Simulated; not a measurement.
# BH₃Br (doublet): trial inputs and their diagnosis at distance B1–H4 along a hydrogen transfer = 1.775 Å

2 inputs are run for BH₃Br (doublet) as typed; the log has to tell whether the result can be used and what must change.

Method: the settings change from run to run; program: unnamed code, Gaussian basis.

### 1 The geometry

The geometry derives from fragments relaxed apart (PBE0/def2-TZVP) and kept rigid, so it is no stationary point. A hydrogen atom is moved between rigid fragments. No spin-orbit coupling is included. The filled d shell of Br counts as core when cores are frozen.

5 atoms, charge 0, spin multiplicity 2.

Atoms are counted from 1 here; the program's logs count them from 0.

Bond lengths: B1–H2 1.193 Å, B1–H3 1.193 Å, H4–Br5 1.762 Å. Angles: H2–B1–H3 120.0°.

### 2 Try 1

The input, in.yaml:

```yaml
crystal:
  periodic: [false, false, false]
  atoms:
    - {symbol: B, position_ang: [-3.617964, 1.033571, 0.000000]}
    - {symbol: H, position_ang: [-3.617964, 1.033571, 0.000000]}
    - {symbol: H, position_ang: [-3.617964, -1.033571, 0.000000]}
    - {symbol: H, position_ang: [-1.246231, 0.000000, 0.000000]}
    - {symbol: Br, position_ang: [0.515769, 0.000000, 0.000000]}
basis:
  gaussian: {orbitals: cc-pVDZ}
magnetization: {spin_polarized: true, initial_magnetization: 1}
hamiltonian: {xc: hf}
accuracy: high
output: {orbitals: {seedname: orbitals}}
```

The run is started by

```console
dft run in.yaml --threads 1 --pin off --events-out ev --progress --plain --max-ram 2393MiB
```

The program printed:

```text
Error: two nuclei lie on one point
```

Run time: 0.03 s. Hardware: 1 thread of Intel Xeon 6975P-C, shared host.

Diagnosis: The run was refused. One atom lies on top of another. The shortest distance is 0.00 Å, against 1.19 Å in the geometry of step 1. Fix: restore its position.

### 3 Try 2

The input, in.yaml:

```yaml
crystal:
  periodic: [false, false, false]
  atoms:
    - {symbol: B, position_ang: [-5.709220, 0.000000, 0.000000]}
    - {symbol: H, position_ang: [-6.836867, 1.953139, 0.000000]}
    - {symbol: H, position_ang: [-6.836867, -1.953139, 0.000000]}
    - {symbol: H, position_ang: [-2.355003, 0.000000, 0.000000]}
    - {symbol: Br, position_ang: [0.974649, 0.000000, 0.000000]}
basis:
  gaussian: {orbitals: "6-31G*"}
magnetization: {spin_polarized: false, initial_magnetization: 1}
correlation: {method: sc_nevpt2, electrons: outside_noble_gas, active_space: {window: {electrons: 5, orbitals: 4}}}
```

Same command.

The program printed:

```text
Functional definition: HF
  name "HF"
  cite "Fock, Z. Phys. 61, 126 (1930) doi:10.1007/BF01340294"
  parent pbe
  exchange = exact_x
  correlation = 0
570 factors; integrals over basis functions are off by at most 2.7e-4 eV
mean field evaluation 1: about -70689.7522 eV, gradient 1.9e1 eV
mean field evaluation 2: about -70689.7583 eV, gradient 1.9e1 eV
mean field evaluation 4: about -70691.0255 eV, gradient 1.4e1 eV
mean field evaluation 8: about -70691.0255 eV, gradient 1.4e1 eV
mean field evaluation 16: about -70693.0793 eV, gradient 2.4e-5 eV
mean field evaluation 32: about -70693.1861 eV, gradient 3.9e0 eV
mean field evaluation 64: about -70693.1856 eV, gradient 3.9e0 eV
mean field evaluation 96: about -70690.9899 eV, gradient 1.6e0 eV
mean field evaluation 128: about -70690.8044 eV, gradient 8.6e0 eV
mean field evaluation 160: about -70693.2921 eV, gradient 4.9e-1 eV
mean field evaluation 192: about -70691.6897 eV, gradient 1.1e-4 eV
mean field evaluation 224: about -70677.5415 eV, gradient 2.5e1 eV
mean field -70693.29678113 eV, -2597.9307390688 hartree, gradient 2.1e-6 eV, S^2 0.750000; 20 other end points of the search recorded, 0 dependent functions left out
reference -70693.29678113 eV, -2597.9307390688 hartree; 22, 21 occupied and 34, 35 virtual orbitals, 570 factors
state -70697.48119734 eV, -2598.0845135283 hartree
state -70697.48119734 eV, -2598.0845135283 hartree; corrected -70701.94733326 eV, -2598.2486409963 hartree
WARN: 1 active orbitals are nearly empty or full. The corrections depend on them more than the energy does, and are more stable in an active space without them
Total energy: -70701.94733326 eV, -2598.2486409963 hartree
```

Wall time 10 s (1 thread of Intel Xeon 6975P-C, shared host).

What is wrong: The run converged, which proves nothing about the input. The coordinates are scaled by the bohr-ångström factor. The shortest distance is 2.26 Å, against 1.19 Å in the geometry of step 1. Its energy belongs to another geometry. To mend it, restore the coordinates in ångström.

### 4 Summary

```csv
try,level,ended,cause,time
1,HF/cc-pVDZ,refused,one atom lies on top of another,0.03 s
2,"NEVPT2(5,4)/6-31G*",converged,the coordinates are scaled by the bohr-ångström factor,10 s
```

1 refused, 1 converged. The input that converges on a wrong geometry or spin is the dangerous one: no error points at it, so geometry and ⟨S²⟩ have to be checked.
